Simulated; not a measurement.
# ClFH4OSiSn: a spread of methods and bases

How do the results and run time of ClFH4OSiSn respond when the settings are drawn wide?

Method: the settings change from run to run; program: unnamed code, Gaussian basis.

1 further run of the same task is left out (for a known fault of the program). Runs told in other sessions of the task aren't counted.

## Step 1: The geometry

The geometry comes from an earlier relaxation with PBE0-D4 in a triple-zeta def2 set; it is a stationary point, not always the lowest conformer. Sn takes a core potential in def2 sets; no spin-orbit term is included.

SMILES `[F][SnH]([Cl])[O][SiH3]`, 9 atoms, charge 0, spin multiplicity 1.

Atoms are counted from 1 here; the program's logs count them from 0.

Bond lengths: F1–Sn2 1.904 Å, Sn2–Cl3 2.297 Å, Sn2–O4 1.922 Å, Sn2–H6 1.685 Å, O4–Si5 1.646 Å, Si5–H7 1.485 Å, Si5–H8 1.485 Å, Si5–H9 1.487 Å. Angles: F1–Sn2–Cl3 105.4°, F1–Sn2–O4 105.2°, F1–Sn2–H6 110.4°, Cl3–Sn2–O4 108.4°, Cl3–Sn2–H6 114.9°, O4–Sn2–H6 111.8°, Sn2–O4–Si5 136.5°, O4–Si5–H7 108.8°, O4–Si5–H8 109.3°, O4–Si5–H9 110.7°, H7–Si5–H8 109.4°, H7–Si5–H9 109.3°, H8–Si5–H9 109.3°.

## Step 2: wPBEh/def2-SVP

This run has atoms shaken by 0.08 Å.

in.yaml

```yaml
crystal:
  periodic: [false, false, false]
  atoms:
    - {symbol: F, position_ang: [0.100963, 0.174127, -2.551518]}
    - {symbol: Sn, position_ang: [-1.076450, 0.600013, -1.243240]}
    - {symbol: Cl, position_ang: [-2.531475, -1.159638, -0.856838]}
    - {symbol: O, position_ang: [0.224668, 0.756377, 0.245251]}
    - {symbol: Si, position_ang: [1.073119, -0.243842, 1.095952]}
    - {symbol: H, position_ang: [-1.832679, 1.938235, -1.458699]}
    - {symbol: H, position_ang: [0.645104, -0.233763, 2.606735]}
    - {symbol: H, position_ang: [2.474216, 0.127291, 1.154602]}
    - {symbol: H, position_ang: [0.988433, -1.805807, 0.757901]}
basis:
  gaussian: {orbitals: def2-SVP}
hamiltonian: {xc: {name: wPBEh}}
```

Started as:

```sh
dft run in.yaml --threads 4 --pin off --events-out ev --progress --plain --max-ram 10444MiB
```

Standard output:

```text
Functional definition: wPBEh
  name "wPBEh"
  cite "Heyd, Scuseria & Ernzerhof, J. Chem. Phys. 118, 8207 (2003) doi:10.1063/1.1564060"
  cite "Krukau, Vydrov, Izmaylov & Scuseria, J. Chem. Phys. 125, 224106 (2006) doi:10.1063/1.2404663"
  cite "Heyd & Scuseria, J. Chem. Phys. 120, 7274 (2004) doi:10.1063/1.1668634"
  cite "Ernzerhof & Perdew, J. Chem. Phys. 109, 3313 (1998) doi:10.1063/1.476928"
  cite "Perdew, Burke & Ernzerhof, Phys. Rev. Lett. 77, 3865 (1996) doi:10.1103/PhysRevLett.77.3865"
  parent pbe
  parameter a = 0.25
  parameter omega = 0.11/bohr
  exchange = wpbe_x - a*pbe_x_sr(omega) + a*exact_x_sr(omega)
  correlation = pbe_c
1125 factors; integrals over basis functions are off by at most 1.1e-3 eV
103 factors; integrals over basis functions are off by at most 4.3e-7 eV
mean field evaluation 1: about -31035.1733 eV, gradient 6.0e1 eV
mean field evaluation 2: about -31011.5419 eV, gradient 1.2e2 eV
mean field evaluation 4: about -31041.4472 eV, gradient 9.2e0 eV
mean field evaluation 8: about -31041.6880 eV, gradient 6.6e-1 eV
mean field evaluation 16: about -31041.6889 eV, gradient 5.2e-5 eV
mean field -31041.68892749 eV, -1140.7610272726 hartree, gradient 5.2e-5 eV, S^2 0.000000; 0 other end points of the search recorded, 0 dependent functions left out
reference -31041.68897289 eV, -1140.7610289413 hartree; 37, 37 occupied and 73, 73 virtual orbitals, 1125 factors
Total energy: -31041.68897289 eV, -1140.7610289413 hartree
```

Wall time 0.7 s (4 threads of AMD EPYC 9R45, shared host); peak memory 0.46 GiB.

## Step 3: PBE-QIDH/def2-TZVP

This run has multiplicity 3.

in.yaml

```yaml
crystal:
  periodic: [false, false, false]
  atoms:
    - {symbol: F, position_ang: [0.128587, 0.123672, -2.594225]}
    - {symbol: Sn, position_ang: [-1.032036, 0.588177, -1.157661]}
    - {symbol: Cl, position_ang: [-2.445077, -1.205241, -0.908850]}
    - {symbol: O, position_ang: [0.099182, 0.689017, 0.393002]}
    - {symbol: Si, position_ang: [1.064224, -0.344632, 1.234694]}
    - {symbol: H, position_ang: [-1.796776, 2.056787, -1.471620]}
    - {symbol: H, position_ang: [0.654304, -0.326000, 2.661663]}
    - {symbol: H, position_ang: [2.475792, 0.100898, 1.120826]}
    - {symbol: H, position_ang: [0.940300, -1.728879, 0.705072]}
basis:
  gaussian: {orbitals: def2-TZVP}
magnetization: {spin_polarized: true, initial_magnetization: 2}
hamiltonian: {xc: {name: PBE-QIDH}}
output: {forces: true}
```

Launched as before.

Standard output, cut to the lines that bear on the results:

```text
Functional definition: PBE-QIDH
  name "PBE-QIDH"
  cite "Brémond, Sancho-García, Pérez-Jiménez & Adamo, J. Chem. Phys. 141, 031101 (2014) doi:10.1063/1.4890314"
  cite "Perdew, Burke & Ernzerhof, Phys. Rev. Lett. 77, 3865 (1996) doi:10.1103/PhysRevLett.77.3865"
[...]
1511 factors; integrals over basis functions are off by at most 1.1e-3 eV
[...]
mean field -31026.91820163 eV, -1140.2182131093 hartree, gradient 2.2e-6 eV, S^2 2.016180; 10 other end points of the search recorded, 0 dependent functions left out
16 core orbitals not correlated: weight in the atoms' cores, before any rotation towards them, 1.000 or more for the frozen orbitals, at most 0.000 for the correlated occupied ones
reference -31026.91821954 eV, -1140.2182137676 hartree; 22, 20 occupied and 172, 174 virtual orbitals, 1511 factors
second order -32.99478387 eV of doubles, -0.00000000 eV of singles
[...]
Total energy: -31037.91648083 eV, -1140.6223924152 hartree
Atom 0 at     0.128587     0.123672    -2.594225 Å, force     0.466020     0.010446    -0.770621 eV/Å
Atom 1 at    -1.032036     0.588177    -1.157661 Å, force    -2.578119    -0.155938    -3.844153 eV/Å
Atom 2 at    -2.445077    -1.205241    -0.908850 Å, force    -1.180641    -1.140385     0.041136 eV/Å
Atom 3 at     0.099182     0.689017     0.393002 Å, force     2.806043     1.757925     4.159300 eV/Å
Atom 4 at     1.064224    -0.344632     1.234694 Å, force     1.206670    -2.301137     1.253970 eV/Å
Atom 5 at    -1.796776     2.056787    -1.471620 Å, force    -0.547823     0.900971    -0.529202 eV/Å
Atom 6 at     0.654304    -0.326000     2.661663 Å, force    -0.038894     0.243609    -0.163003 eV/Å
Atom 7 at     2.475792     0.100898     1.120826 Å, force    -0.137634     0.316507    -0.148130 eV/Å
Atom 8 at     0.940300    -1.728879     0.705072 Å, force     0.004378     0.368001     0.000703 eV/Å
Dipole moment:     0.534457     0.315799     0.890178 e Å
```

It took 24 s on 4 threads of AMD EPYC 9R45, shared host; peak memory 1.1 GiB.

Largest force 5.316 eV/Å, dipole 5.21 D, ⟨S²⟩ 2.016.

## Step 4: PBEsol/def2-TZVPD

This run has unrestricted orbitals, finite nuclei, D3(BJ) dispersion.

in.yaml: that of step 3 with these lines changed.

```diff
@@ -13,5 +13,5 @@
 basis:
-  gaussian: {orbitals: def2-TZVP}
-magnetization: {spin_polarized: true, initial_magnetization: 2}
-hamiltonian: {xc: {name: PBE-QIDH}}
+  gaussian: {orbitals: def2-TZVPD, nuclear_model: gaussian}
+magnetization: {spin_polarized: true, initial_magnetization: 0}
+hamiltonian: {xc: {name: PBEsol}, dispersion: d3bj}
 output: {forces: true}
```

Launched as before.

Standard output, cut to the lines that bear on the results:

```text
Functional definition: PBEsol
  name "PBEsol"
  cite "Perdew et al., Phys. Rev. Lett. 100, 136406 (2008) doi:10.1103/PhysRevLett.100.136406"
  cite "Perdew, Burke & Ernzerhof, Phys. Rev. Lett. 77, 3865 (1996) doi:10.1103/PhysRevLett.77.3865"
  parent pbesol
[...]
1544 factors; their error is unknown
[...]
mean field -30998.24005282 eV, -1139.1643105794 hartree, gradient 4.5e-5 eV, S^2 0.000000; 0 other end points of the search recorded, 0 dependent functions left out
[...]
reference -30998.24012597 eV, -1139.1643132674 hartree; 37, 37 occupied and 224, 224 virtual orbitals, 1544 factors
Total energy: -30998.34477117 eV, -1139.1681589078 hartree
Atom 0 at     0.128587     0.123672    -2.594225 Å, force     0.220816    -0.089394    -0.278177 eV/Å
Atom 1 at    -1.032036     0.588177    -1.157661 Å, force    -0.229933     0.001738     0.052959 eV/Å
Atom 2 at    -2.445077    -1.205241    -0.908850 Å, force    -0.087423    -0.118508     0.012466 eV/Å
Atom 3 at     0.099182     0.689017     0.393002 Å, force    -0.026167     0.319587     0.091354 eV/Å
Atom 4 at     1.064224    -0.344632     1.234694 Å, force     0.053757    -0.139451     0.021072 eV/Å
Atom 5 at    -1.796776     2.056787    -1.471620 Å, force    -0.064256     0.149099    -0.022020 eV/Å
Atom 6 at     0.654304    -0.326000     2.661663 Å, force    -0.067728     0.014108     0.214482 eV/Å
Atom 7 at     2.475792     0.100898     1.120826 Å, force     0.212113     0.077774    -0.020067 eV/Å
Atom 8 at     0.940300    -1.728879     0.705072 Å, force    -0.011180    -0.214953    -0.072068 eV/Å
Dipole moment:    -0.227813     0.362841     0.119325 e Å
```

Wall time 2.2 s (4 threads of AMD EPYC 9R45, shared host); peak memory 0.52 GiB.

Largest force 0.366 eV/Å, dipole 2.14 D, ⟨S²⟩ 0.000.

## Step 5: CCSD(T)/def2-SVP

Options: correlated electrons set to outside_noble_gas.

in.yaml: that of step 4 with these lines changed.

```diff
@@ -13,5 +13,4 @@
 basis:
-  gaussian: {orbitals: def2-TZVPD, nuclear_model: gaussian}
-magnetization: {spin_polarized: true, initial_magnetization: 0}
-hamiltonian: {xc: {name: PBEsol}, dispersion: d3bj}
-output: {forces: true}
+  gaussian: {orbitals: def2-SVP}
+hamiltonian: {xc: {name: HF}}
+correlation: {method: ccsd_t, electrons: outside_noble_gas}
```

Launched as before.

Standard output, cut to the lines that bear on the results:

```text
Functional definition: HF
  name "HF"
  cite "Fock, Z. Phys. 61, 126 (1930) doi:10.1007/BF01340294"
  parent pbe
[...]
1122 factors; integrals over basis functions are off by at most 1.1e-3 eV
[...]
mean field -30970.63410996 eV, -1138.1498108914 hartree, gradient 2.6e-6 eV, S^2 0.000000; 0 other end points of the search recorded, 0 dependent functions left out
21 core orbitals not correlated, not the lowest: weight in the atoms' cores, before any rotation towards them, 0.792 or more for the frozen orbitals, at most 0.206 for the correlated occupied ones
reference -30970.63410996 eV, -1138.1498108914 hartree; 16, 16 occupied and 73, 73 virtual orbitals, 1122 factors
second order -18.67937354 eV of doubles, -0.00000000 eV of singles
cycle   1  -19.19475736 eV  change   -5.2e-1 eV  update   1.1e-1
[...]
cycle   9  -19.82574510 eV  change   -1.2e-5 eV  update   1.7e-5
perturbative correction -0.39790317 eV, -0.0146226718 hartree
Total energy: -30990.85775823 eV, -1138.8930162572 hartree
```

Run time: 1.9 s. Hardware: 4 threads of AMD EPYC 9R45, shared host; peak memory 0.47 GiB.

T1 0.013.

## Step 6: HF/def2-TZVPD

Set apart from the defaults: multiplicity 3, coordinates scaled by 1.25, high accuracy.

in.yaml

```yaml
crystal:
  periodic: [false, false, false]
  atoms:
    - {symbol: F, position_ang: [0.160734, 0.154590, -3.242782]}
    - {symbol: Sn, position_ang: [-1.290045, 0.735222, -1.447076]}
    - {symbol: Cl, position_ang: [-3.056346, -1.506551, -1.136062]}
    - {symbol: O, position_ang: [0.123978, 0.861271, 0.491253]}
    - {symbol: Si, position_ang: [1.330280, -0.430790, 1.543368]}
    - {symbol: H, position_ang: [-2.245970, 2.570984, -1.839525]}
    - {symbol: H, position_ang: [0.817880, -0.407500, 3.327078]}
    - {symbol: H, position_ang: [3.094741, 0.126122, 1.401033]}
    - {symbol: H, position_ang: [1.175375, -2.161098, 0.881340]}
basis:
  gaussian: {orbitals: def2-TZVPD}
magnetization: {spin_polarized: true, initial_magnetization: 2}
hamiltonian: {xc: {name: HF}}
accuracy: high
output: {forces: true}
```

Launched as before.

Standard output, cut to the lines that bear on the results:

```text
Functional definition: HF
  name "HF"
  cite "Fock, Z. Phys. 61, 126 (1930) doi:10.1007/BF01340294"
  parent pbe
[...]
4438 factors; integrals over basis functions are off by at most 2.0e-8 eV
[...]
mean field -30974.78026390 eV, -1138.3021792383 hartree, gradient 7.3e-8 eV, S^2 2.120185; 3 other end points of the search recorded, 0 dependent functions left out
[...]
reference -30974.78026390 eV, -1138.3021792383 hartree; 38, 36 occupied and 223, 225 virtual orbitals, 4438 factors
Total energy: -30974.78026390 eV, -1138.3021792383 hartree
Atom 0 at     0.160734     0.154590    -3.242782 Å, force    -1.926001     0.920144     2.637390 eV/Å
Atom 1 at    -1.290045     0.735222    -1.447076 Å, force     0.012101    -1.727866    -2.904518 eV/Å
Atom 2 at    -3.056346    -1.506551    -1.136062 Å, force     1.209798     1.519539    -0.101923 eV/Å
Atom 3 at     0.123978     0.861271     0.491253 Å, force     2.512227    -2.350866     2.218662 eV/Å
Atom 4 at     1.330280    -0.430790     1.543368 Å, force     0.636898    -0.757764     0.572137 eV/Å
Atom 5 at    -2.245970     2.570984    -1.839525 Å, force     0.396974    -0.648507     0.093880 eV/Å
Atom 6 at     0.817880    -0.407500     3.327078 Å, force     0.798265     0.194521    -3.746685 eV/Å
Atom 7 at     3.094741     0.126122     1.401033 Å, force    -3.745624    -0.847406     0.078794 eV/Å
Atom 8 at     1.175375    -2.161098     0.881340 Å, force     0.105362     3.698207     1.152263 eV/Å
Dipole moment:     0.893910     0.762553     1.644757 e Å
```

Wall time 40 s (4 threads of AMD EPYC 9R45, shared host); peak memory 2.3 GiB.

Largest force 4.094 eV/Å, dipole 9.71 D, ⟨S²⟩ 2.120. The spin excess of 0.12 shows a contaminated determinant.

## Step 7: PBE-QIDH/def2-SVP

Options: multiplicity 3, finite nuclei, a point charge of 1.00 e beside it.

in.yaml

```yaml
crystal:
  periodic: [false, false, false]
  atoms:
    - {symbol: F, position_ang: [0.128587, 0.123672, -2.594225]}
    - {symbol: Sn, position_ang: [-1.032036, 0.588177, -1.157661]}
    - {symbol: Cl, position_ang: [-2.445077, -1.205241, -0.908850]}
    - {symbol: O, position_ang: [0.099182, 0.689017, 0.393002]}
    - {symbol: Si, position_ang: [1.064224, -0.344632, 1.234694]}
    - {symbol: H, position_ang: [-1.796776, 2.056787, -1.471620]}
    - {symbol: H, position_ang: [0.654304, -0.326000, 2.661663]}
    - {symbol: H, position_ang: [2.475792, 0.100898, 1.120826]}
    - {symbol: H, position_ang: [0.940300, -1.728879, 0.705072]}
basis:
  gaussian: {orbitals: def2-SVP, nuclear_model: gaussian, point_charges: [{charge: 1.00, position_ang: [7.059, -0.765, 0.462]}]}
magnetization: {spin_polarized: true, initial_magnetization: 2}
hamiltonian: {xc: {name: PBE-QIDH}}
```

Launched as before.

Standard output, cut to the lines that bear on the results:

```text
Functional definition: PBE-QIDH
  name "PBE-QIDH"
  cite "Brémond, Sancho-García, Pérez-Jiménez & Adamo, J. Chem. Phys. 141, 031101 (2014) doi:10.1063/1.4890314"
  cite "Perdew, Burke & Ernzerhof, Phys. Rev. Lett. 77, 3865 (1996) doi:10.1103/PhysRevLett.77.3865"
[...]
1122 factors; integrals over basis functions are off by at most 1.1e-3 eV
[...]
mean field -31013.06726981 eV, -1139.7092007537 hartree, gradient 2.9e-6 eV, S^2 2.014634; 6 other end points of the search recorded, 0 dependent functions left out
16 core orbitals not correlated: weight in the atoms' cores, before any rotation towards them, 1.000 or more for the frozen orbitals, at most 0.000 for the correlated occupied ones
reference -31013.06728408 eV, -1139.7092012779 hartree; 22, 20 occupied and 72, 74 virtual orbitals, 1122 factors
second order -21.61236409 eV of doubles, -0.00000000 eV of singles
Total energy: -31020.27140544 eV, -1139.9739478549 hartree
```

Run time: 5.5 s. Hardware: 4 threads of AMD EPYC 9R45, shared host; peak memory 0.53 GiB.

⟨S²⟩ 2.015.

## Step 8: SVWN5/def2-TZVP

in.yaml: that of step 7 with these lines changed.

```diff
@@ -13,4 +13,3 @@
 basis:
-  gaussian: {orbitals: def2-SVP, nuclear_model: gaussian, point_charges: [{charge: 1.00, position_ang: [7.059, -0.765, 0.462]}]}
-magnetization: {spin_polarized: true, initial_magnetization: 2}
-hamiltonian: {xc: {name: PBE-QIDH}}
+  gaussian: {orbitals: def2-TZVP}
+hamiltonian: {xc: {name: SVWN5}}
```

The command is unchanged.

Standard output:

```text
Functional definition: SVWN5
  name "SVWN5"
  cite "Dirac, Proc. Camb. Phil. Soc. 26, 376 (1930) doi:10.1017/S0305004100016108"
  cite "Slater, Phys. Rev. 81, 385 (1951) doi:10.1103/PhysRev.81.385"
  cite "Vosko, Wilk & Nusair, Can. J. Phys. 58, 1200 (1980) doi:10.1139/p80-159"
  exchange = slater_x
  correlation = vwn5_c
1379 factors; their error is unknown
mean field evaluation 1: about -30943.9833 eV, gradient 7.8e1 eV
mean field evaluation 2: about -30838.6831 eV, gradient 2.2e2 eV
mean field evaluation 4: about -30952.3545 eV, gradient 3.1e1 eV
mean field evaluation 8: about -30953.8665 eV, gradient 2.8e-1 eV
mean field evaluation 16: about -30953.8557 eV, gradient 1.1e-4 eV
mean field -30953.85567764 eV, -1137.5332148763 hartree, gradient 2.0e-5 eV, S^2 0.000000; 0 other end points of the search recorded, 0 dependent functions left out
reference -30953.85572843 eV, -1137.5332167429 hartree; 37, 37 occupied and 173, 173 virtual orbitals, 1379 factors
Total energy: -30953.85572843 eV, -1137.5332167429 hartree
```

Wall time 0.5 s (4 threads of AMD EPYC 9R45, shared host); peak memory 0.46 GiB.

## Step 9: r2SCAN0/def2-TZVP

Set apart from the defaults: multiplicity 3, D3(BJ) with three-body dispersion.

in.yaml: that of step 8 with these lines changed.

```diff
@@ -14,2 +14,4 @@
   gaussian: {orbitals: def2-TZVP}
-hamiltonian: {xc: {name: SVWN5}}
+magnetization: {spin_polarized: true, initial_magnetization: 2}
+hamiltonian: {xc: {name: r2SCAN0}, dispersion: d3bjatm}
+output: {forces: true}
```

Same command.

Standard output, cut to the lines that bear on the results:

```text
Functional definition: r2SCAN0
  name "r2SCAN0"
  cite "Bursch, Neugebauer, Ehlert & Grimme, J. Chem. Phys. 156, 134105 (2022) doi:10.1063/5.0086040"
  cite "Furness, Kaplan, Ning, Perdew & Sun, J. Phys. Chem. Lett. 11, 8208 (2020) doi:10.1021/acs.jpclett.0c02405"
  cite "Furness, Kaplan, Ning, Perdew & Sun, J. Phys. Chem. Lett. 11, 9248 (2020) doi:10.1021/acs.jpclett.0c03077"
  parent r2scan
[...]
1480 factors; their error is unknown
[...]
mean field -31058.06779038 eV, -1141.3629393821 hartree, gradient 9.2e-6 eV, S^2 2.017564; 7 other end points of the search recorded, 0 dependent functions left out
[...]
reference -31058.06780622 eV, -1141.3629399641 hartree; 38, 36 occupied and 172, 174 virtual orbitals, 1480 factors
Total energy: -31058.14549977 eV, -1141.3657951496 hartree
Atom 0 at     0.128587     0.123672    -2.594225 Å, force     0.575395    -0.010654    -0.815195 eV/Å
Atom 1 at    -1.032036     0.588177    -1.157661 Å, force    -1.515523     0.557251    -3.071683 eV/Å
Atom 2 at    -2.445077    -1.205241    -0.908850 Å, force    -1.788507    -2.028966     0.192028 eV/Å
Atom 3 at     0.099182     0.689017     0.393002 Å, force     2.794064     0.911586     3.708582 eV/Å
Atom 4 at     1.064224    -0.344632     1.234694 Å, force     0.253462    -1.291162     0.884281 eV/Å
Atom 5 at    -1.796776     2.056787    -1.471620 Å, force    -0.541275     1.191211    -0.573441 eV/Å
Atom 6 at     0.654304    -0.326000     2.661663 Å, force     0.099358     0.160775    -0.101046 eV/Å
Atom 7 at     2.475792     0.100898     1.120826 Å, force     0.050928     0.236252    -0.124714 eV/Å
Atom 8 at     0.940300    -1.728879     0.705072 Å, force     0.072097     0.273708    -0.098813 eV/Å
Dipole moment:     0.405861     0.173422     0.787459 e Å
```

It took 16 s on 4 threads of AMD EPYC 9R45, shared host; peak memory 1.4 GiB.

Largest force 4.732 eV/Å, dipole 4.34 D, ⟨S²⟩ 2.018.

## Step 10: CAM-B3LYP/def2-TZVP

This run has atoms shaken by 0.15 Å, D3(BJ) dispersion.

in.yaml

```yaml
crystal:
  periodic: [false, false, false]
  atoms:
    - {symbol: F, position_ang: [0.412709, 0.021680, -2.880295]}
    - {symbol: Sn, position_ang: [-0.937214, 0.720822, -1.109725]}
    - {symbol: Cl, position_ang: [-2.522385, -1.140453, -0.939050]}
    - {symbol: O, position_ang: [0.207078, 0.837348, 0.448093]}
    - {symbol: Si, position_ang: [1.067107, -0.584297, 1.364734]}
    - {symbol: H, position_ang: [-1.757403, 2.185044, -1.575147]}
    - {symbol: H, position_ang: [0.491140, -0.244817, 2.794392]}
    - {symbol: H, position_ang: [2.108774, 0.240663, 0.988254]}
    - {symbol: H, position_ang: [0.916689, -1.744116, 0.709753]}
basis:
  gaussian: {orbitals: def2-TZVP}
hamiltonian: {xc: {name: CAM-B3LYP}, dispersion: d3bj}
```

Launched as before.

Standard output, cut to the lines that bear on the results:

```text
Functional definition: CAM-B3LYP
  name "CAM-B3LYP"
  cite "Yanai, Tew & Handy, Chem. Phys. Lett. 393, 51 (2004) doi:10.1016/j.cplett.2004.06.011"
  cite "Iikura, Tsuneda, Yanai & Hirao, J. Chem. Phys. 115, 3540 (2001) doi:10.1063/1.1383587"
  cite "Becke, Phys. Rev. A 38, 3098 (1988) doi:10.1103/PhysRevA.38.3098"
  cite "Lee, Yang & Parr, Phys. Rev. B 37, 785 (1988) doi:10.1103/PhysRevB.37.785"
  cite "Vosko, Wilk & Nusair, Can. J. Phys. 58, 1200 (1980) doi:10.1139/p80-159"
[...]
  # Exact exchange under (alpha + beta erf(omega r))/r, Becke's under what is left of 1/r.
[...]
1439 factors; their error is unknown
333 factors; integrals over basis functions are off by at most 1.7e-5 eV
[...]
mean field -31063.06562047 eV, -1141.5466062503 hartree, gradient 5.5e-5 eV, S^2 0.000000; 0 other end points of the search recorded, 0 dependent functions left out
reference -31063.06577928 eV, -1141.5466120862 hartree; 37, 37 occupied and 173, 173 virtual orbitals, 1439 factors
Total energy: -31063.26955200 eV, -1141.5541005955 hartree
```

It took 1.2 s on 4 threads of AMD EPYC 9R45, shared host; peak memory 0.6 GiB.

## Step 11: The runs in one table

| level | charge | multiplicity | geometry | functions | energy (eV) | time |
| --- | --- | --- | --- | --- | --- | --- |
| wPBEh/def2-SVP | 0 | 1 | shaken | 110 | -31041.689 | 0.7 s |
| PBE-QIDH/def2-TZVP | 0 | 3 | relaxed | 210 | -31037.916 | 24 s |
| PBEsol/def2-TZVPD | 0 | 1 | relaxed | 261 | -30998.345 | 2.2 s |
| CCSD(T)/def2-SVP | 0 | 1 | relaxed | 110 | -30990.858 | 1.9 s |
| HF/def2-TZVPD | 0 | 3 | scaled | 261 | -30974.780 | 40 s |
| PBE-QIDH/def2-SVP | 0 | 3 | relaxed, point charge | 110 | -31020.271 | 5.5 s |
| SVWN5/def2-TZVP | 0 | 1 | relaxed | 210 | -30953.856 | 0.5 s |
| r2SCAN0/def2-TZVP | 0 | 3 | relaxed | 210 | -31058.145 | 16 s |
| CAM-B3LYP/def2-TZVP | 0 | 1 | shaken | 210 | -31063.270 | 1.2 s |

## Step 12: Outcome

```
                                         quantity                   value
                                             runs                       9
                                         quickest  SVWN5/def2-TZVP, 0.5 s
                                          slowest     HF/def2-TZVPD, 40 s
spread of total energies, same state and geometry                 44.5 eV
```

What this shows: Run time spans a factor of 79, from SVWN5/def2-TZVP to HF/def2-TZVPD. The jobs differ in tasks and options as well as level. The totals spread over 44 eV; they can't be compared across methods or bases. At the PBE0-D4/def2-TZVP geometry and in the same state, the sound runs without point charges leave forces up to 0.37 eV/Å (PBEsol/def2-TZVPD).
